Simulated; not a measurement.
# CuTe: single points about a listed cell, part 2 of 2

Aim: see how energy, forces, stress and gap of CuTe answer to moves of single atoms, random distortions, further strains and shifts, distortions that keep the symmetry. Nothing is relaxed unless a step says so.

DFT PBE, scalar-relativistic, plane waves, PAW. Earlier steps stand in the parts before.

## Step 7: A single atom displaced

What differs from the listed cell: atom 2 (Cu) moved by 0.37 Å.

File input.yaml:

```yaml
crystal:
  lattice:
    - [3.1, 0.0, 0.0]
    - [0.0, 4.02, 0.0]
    - [0.0, 0.0, 6.86]
  atoms:
    - { symbol: Cu, position: [0.0, 0.5, 0.449] }
    - { symbol: Cu, position: [0.5889419355, 0.058960199, 0.537622449] }
    - { symbol: Te, position: [0.0, 0.0, 0.223] }
    - { symbol: Te, position: [0.5, 0.5, 0.777] }
basis:
  ecutwfc: 420
kpoints:
  mp_grid: { grid: [12, 10, 6] }
hamiltonian:
  xc: pbe
scf:
  occupations: { method: gaussian, width: 0.1 }
output:
  forces: true
  stress: true
  eigenvalues: true
```

The log of the run:

```text
Warning: RAYON_NUM_THREADS=1 ignored (pool sized by the plan → 1); use --threads N
Engine: dft, aarch64-unknown-linux-gnu
Pseudopotentials: kind: paw
Pseudopotential: Cu, paw, valence charge 19, recommended cutoff 420 eV (normal), Cu.paw
Pseudopotential: Te, paw, valence charge 16, recommended cutoff 420 eV (normal), Te.paw
Functional definition: PBE
  parameter kappa = 0.804
  parameter beta = 0.06672455060314922
  exchange = pbe_x(kappa = kappa, mu = beta*pi^2/3)
  correlation = pbe_c(beta = beta)
Crystal: 4 atoms, lattice volume = 85.489 Å³
Basis set: ecut = 420 eV, 1697 PW (Γ), exchange–correlation on 48×54×96 points (8 copies of the dense FFT grid, shifted against one another)
Bands: 42, of which v1, the nominal top of the filled ones, is band 35 counted from 1 (34 counted from 0)
Symmetry: 1 space group operations
Space group: P1 (ITA 1), of the structure as read, at distance tolerance 4.4e-5 Å
k-points: 364 of 720 (time reversal used)
Non-local potential: Cu, projectors of the file, l = 0: 3, l = 1: 2, l = 2: 3, l = 3: 1
Non-local potential: Te, projectors of the file, l = 0: 2, l = 1: 2, l = 2: 2, l = 3: 2
PAW form: soft (Blöchl's): semilocal exchange-correlation on the pseudo side does not see the compensation charge
PAW one-centre angular grid: Cu, 590 points (default); XC on 64 Gauss nodes
PAW one-centre angular grid: Te, 590 points (default); XC on 64 Gauss nodes
Initial density: superposition of atomic densities (neutral atoms: chi_scale 0, normalization atom), corrected by the library's trained network
Initial wavefunctions: pseudopotential atomic-orbital guess
Functional: x = pbe(κ = 0.804, μ = 0.2195149727645171), c = pbe(β = 0.06672455060314922)
SCF iter   1: F=—  HF=-27210.040757 eV  |F-HF|=—  |Δ(HF+E_count)|=         —  Δρ=2.08e-3  dr2=5.30e-3  ethr=1.77e-3  ⟨swp⟩=6.9  Hψ=61901  notcnv=0  defer=198
preconditioner: auto → LDOS  [metal: Δε(μ)=0.008 eV  Ē_g=8.858 eV  σ=0.100 eV  W_gap=0.04  n_scr=24 (ndim 8)  ℏωp=23.4 eV  f_vac=0.064  D(μ)=1.21/eV (n_scr^D=4)  β→1.0]
SCF iter   2: F=—  HF=-27210.041164 eV  |F-HF|=—  |Δ(HF+E_count)|=   4.07e-4  Δρ=1.36e-3  dr2=3.11e-3  ethr=7.57e-6  ⟨swp⟩=2.0  Hψ=28055  notcnv=0  defer=276
SCF iter   3: F=—  HF=-27210.040644 eV  |F-HF|=—  |Δ(HF+E_count)|=   5.20e-4  Δρ=1.36e-3  dr2=1.07e-3  ethr=4.44e-6  ⟨swp⟩=2.0  Hψ=24368  notcnv=0  defer=276
SCF iter   4: F=—  HF=-27210.040336 eV  |F-HF|=—  |Δ(HF+E_count)|=   3.08e-4  Δρ=1.82e-4  dr2=3.44e-5  ethr=1.52e-6  ⟨swp⟩=2.1  Hψ=20791  notcnv=0  defer=276
SCF iter   5: F=—  HF=-27210.040361 eV  |F-HF|=—  |Δ(HF+E_count)|=   2.54e-5  Δρ=4.61e-5  dr2=1.10e-6  ethr=4.91e-8  ⟨swp⟩=2.0  Hψ=24343  notcnv=0  defer=276
SCF iter   6: F=—  HF=-27210.040362 eV  |F-HF|=—  |Δ(HF+E_count)|=   9.76e-7  Δρ=1.18e-5  dr2=1.35e-7  ethr=1.58e-9  ⟨swp⟩=3.0  Hψ=26801  notcnv=0  defer=276
SCF iter   7: F=-27210.040362 eV  HF=-27210.040362 eV  |F-HF|=1.53e-10  |Δ(HF+E_count)|=   7.78e-8  Δρ=4.11e-6  dr2=1.03e-8  ethr=1.43e-10  ⟨swp⟩=9.5  Hψ=65604  notcnv=0
SCF 1 converged in 7 iterations: F = -27210.040362 eV  dr2 = 1.03e-8
SCF converged after 7 iterations
Free energy (F): -27210.040362 eV
Harris-Foulkes:  -27210.040362 eV  (|F-HF|=1.53e-10)
Internal energy: -27210.034353 eV  (E = F + TS)
E sigma→0 (E₀):  -27210.037358 eV
Entropy (-TS):   -0.006009 eV (-1.502 meV/atom)
Fermi energy:    11.876939 eV
--- Per-component energies (eV) ---
  E_band       = -1344.711879
  E_kinetic    = 965.256346
  E_local      = -15298.105482  (includes V_loc(G=0)·N_el)
  E_nonlocal   = 168.150635
  E_hartree    = 7468.766610
  E_xc         = -428.649944
  E_vxc        = -440.760622  (∫ρ·V_xc dr)
  E_paw        = -12657.762546  (= ΣΔE_a)
  E_vpaw       = -1676.791506  (= ΣTr[D̂ρ^β])
  E_aug_tail   = 0.000171  (compensation charges beyond the density's cutoff)
  E_ewald      = -7427.690144
  E_smearing   = -0.006009  (= −TS)
  E_closure    = 0.000000  (closes the sum)
  Σ components = -27210.040362   (vs F -27210.040362, Δ=0.00e0)
--- Forces (eV/Å), atoms counted from 1 ---
  atom   1  Cu     0.68233836     1.18084640    -0.06575186
  atom   2  Cu    -0.98258519    -1.98452809     0.48163592
  atom   3  Te     0.25267909    -0.08435788    -1.01749417
  atom   4  Te     0.04756236     0.88801315     0.60161182
  max |Σ_I F_I| component: 2.64e-5 eV/Å
--- Stress (GPa, compression-positive) ---
        7.514966       1.652692      -1.628761
        1.652693       8.408296       1.718319
       -1.628762       1.718318       8.577865
  P = ⅓ Tr σ = 8.1670 GPa (81.670 kbar)
--- Band table (eV; the first three rows and the last of 364) ---
  k-point 0: bands = ["-100.8795", "-100.8119", "-58.3713", "-58.3059", "-58.2326", "-58.2012", "-58.1669", "-58.1187", "-25.3669", "-25.3350", "-25.2863", "-25.2636", "-25.2528", "-25.2313", "-25.1974", "-25.1910", "-25.1625", "-25.1544", "-1.5874", "-0.4652", "4.9772", "7.3395", "7.4698", "8.0923", "8.3326", "8.5901", "8.8134", "8.9279", "9.0379", "9.3591", "9.7519", "9.9367", "10.9060", "12.1045", "13.6626", "14.0296", "14.3087", "15.3326", "15.8014", "17.1151", "19.0758", "19.5196"]
  k-point 1: bands = ["-100.8795", "-100.8119", "-58.3713", "-58.3059", "-58.2326", "-58.2012", "-58.1669", "-58.1187", "-25.3669", "-25.3350", "-25.2863", "-25.2636", "-25.2528", "-25.2313", "-25.1974", "-25.1910", "-25.1625", "-25.1544", "-1.5338", "-0.5585", "5.1688", "7.2511", "7.4481", "8.1097", "8.3355", "8.5529", "8.7997", "9.0019", "9.0421", "9.3615", "9.7728", "9.9360", "10.5658", "11.9259", "13.9037", "14.1333", "14.5323", "15.2342", "16.0511", "16.7789", "19.2178", "20.0293"]
  k-point 2: bands = ["-100.8795", "-100.8119", "-58.3713", "-58.3059", "-58.2326", "-58.2012", "-58.1669", "-58.1187", "-25.3669", "-25.3350", "-25.2863", "-25.2636", "-25.2528", "-25.2313", "-25.1974", "-25.1910", "-25.1625", "-25.1544", "-1.3860", "-0.7816", "5.6608", "6.9612", "7.4024", "8.1409", "8.2989", "8.5385", "8.7852", "9.0437", "9.1314", "9.3657", "9.7872", "9.9273", "10.0995", "11.5774", "14.1434", "14.3372", "14.9547", "15.0692", "16.3912", "16.8068", "19.4082", "20.0053"]
  k-point 363: bands = ["-100.8788", "-100.8122", "-58.3712", "-58.3048", "-58.2323", "-58.2131", "-58.1649", "-58.1188", "-25.3113", "-25.2879", "-25.2795", "-25.2772", "-25.2560", "-25.2480", "-25.1958", "-25.1857", "-25.1612", "-25.1487", "1.4704", "1.6375", "5.9187", "6.0320", "7.4293", "7.7538", "8.1422", "8.3230", "8.5479", "8.6254", "8.8318", "9.0062", "9.5202", "9.5610", "9.8170", "9.9705", "10.4280", "10.4680", "15.1773", "15.3789", "15.7418", "15.9921", "17.3511", "17.4780"]
```

Wall time 1.9 min (1 thread of an Arm CPU, shared host); peak memory 1 GiB.

Sizes of the forces (eV/Å): Cu1 1.37, Cu2 2.27, Te3 1.05, Te4 1.07.

## Step 8: Random moves and strain, cell strained

The change: strain xx, yy, zz, yz, xz, xy = -6.6, -1.9, -2.3, +0.3, -1.1, -0.8 %; atoms moved by 0.15 Å root mean square, at most 0.24 Å.

File input.yaml:

```yaml
crystal:
  lattice:
    - [2.895369, -0.023529, -0.035061]
    - [-0.0305118, 3.942012, 0.0131052]
    - [-0.0775866, 0.0223636, 6.7047582]
  atoms:
    - { symbol: Cu, position: [0.0003612903, 0.4894278607, 0.4362172012] }
    - { symbol: Cu, position: [0.5158451613, -0.0208084577, 0.5346282799] }
    - { symbol: Te, position: [-0.0201677419, 0.0224253731, 0.2538731778] }
    - { symbol: Te, position: [0.5039612903, 0.5089577114, 0.7752813411] }
basis:
  ecutwfc: 420
kpoints:
  mp_grid: { grid: [12, 10, 6] }
hamiltonian:
  xc: pbe
scf:
  occupations: { method: gaussian, width: 0.1 }
output:
  forces: true
  stress: true
  eigenvalues: true
```

The log of the run, cut to the lines that bear on the results:

```text
Warning: RAYON_NUM_THREADS=1 ignored (pool sized by the plan → 1); use --threads N
[...]
Pseudopotentials: kind: paw
Pseudopotential: Cu, paw, valence charge 19, recommended cutoff 420 eV (normal), Cu.paw
Pseudopotential: Te, paw, valence charge 16, recommended cutoff 420 eV (normal), Te.paw
Functional definition: PBE
[...]
Crystal: 4 atoms, lattice volume = 76.509 Å³
Basis set: ecut = 420 eV, 1483 PW (Γ), exchange–correlation on 40×54×90 points (8 copies of the dense FFT grid, shifted against one another)
Bands: 42, of which v1, the nominal top of the filled ones, is band 35 counted from 1 (34 counted from 0)
Symmetry: 1 space group operations
Space group: P1 (ITA 1), of the structure as read, at distance tolerance 4.2e-5 Å
k-points: 364 of 720 (time reversal used)
[...]
SCF iter   1: F=—  HF=-27208.549952 eV  |F-HF|=—  |Δ(HF+E_count)|=         —  Δρ=2.71e-3  dr2=9.68e-3  ethr=1.77e-3  ⟨swp⟩=6.8  Hψ=61616  notcnv=0  defer=226
[...]
SCF iter   7: F=-27208.548216 eV  HF=-27208.548216 eV  |F-HF|=4.56e-8  |Δ(HF+E_count)|=   1.12e-7  Δρ=1.24e-5  dr2=7.83e-8  ethr=1.43e-10  ⟨swp⟩=10.0  Hψ=73099  notcnv=0
[...]
SCF converged after 7 iterations
Free energy (F): -27208.548216 eV
[...]
E sigma→0 (E₀):  -27208.545560 eV
Entropy (-TS):   -0.005310 eV (-1.328 meV/atom)
Fermi energy:    14.052119 eV
[...]
--- Forces (eV/Å), atoms counted from 1 ---
  atom   1  Cu     0.08136311     1.85783830     2.09077812
  atom   2  Cu    -0.36212567     0.51531576     2.52415286
  atom   3  Te     0.21923396    -1.81309080    -6.45589956
  atom   4  Te     0.06153020    -0.56006562     1.84094852
[...]
--- Stress (GPa, compression-positive) ---
       30.044040       0.505857      -0.819856
        0.505857      27.478818       2.591912
       -0.819856       2.591911      31.203156
  P = ⅓ Tr σ = 29.5753 GPa (295.753 kbar)
--- Band table (eV; the first three rows and the last of 364) ---
[...]
```

Run time: 1.7 min. Hardware: 1 thread of an Arm CPU, shared host; peak memory 0.95 GiB.

Sizes of the forces (eV/Å): Cu1 2.80, Cu2 2.60, Te3 6.71, Te4 1.93.

## Step 9: All points side by side

The summary covers parts 1 to 2.

```
step                                    case  energy (meV/atom)  pressure (GPa)  largest force (eV/Å)  gap on the mesh (eV)
   2          a distortion of lower symmetry               +0.0            -2.6                  0.66                  0.00
   3    a distortion that keeps the symmetry             -28.8*            -3.0                  0.57                  0.00
   4          a distortion of lower symmetry             +140.2            13.4                  3.47                  0.00
   5          a distortion of lower symmetry              +58.9            10.2                  0.86                  0.00
   6              a change within a subgroup              -19.4             0.1                  0.58                  0.00
   7                 a single atom displaced              +64.0             8.2                  2.27                  0.00
   8  random moves and strain, cell strained             +436.9            29.6                  6.71                  0.00
```

Energies are counted from step 2, with the smearing taken to zero; a star marks another k mesh, which can shift energies by itself, so starred rows don't rank against the others. A gap of 0.00 means none on the mesh at this level.

**Reading.** Among the distorted cells of the listed formula and level the largest force, 6.71 eV/Å, acts on Te3 in step 8. The distorted cells of the listed formula and level show no gap on the mesh. The runs treat Te without spin-orbit coupling.
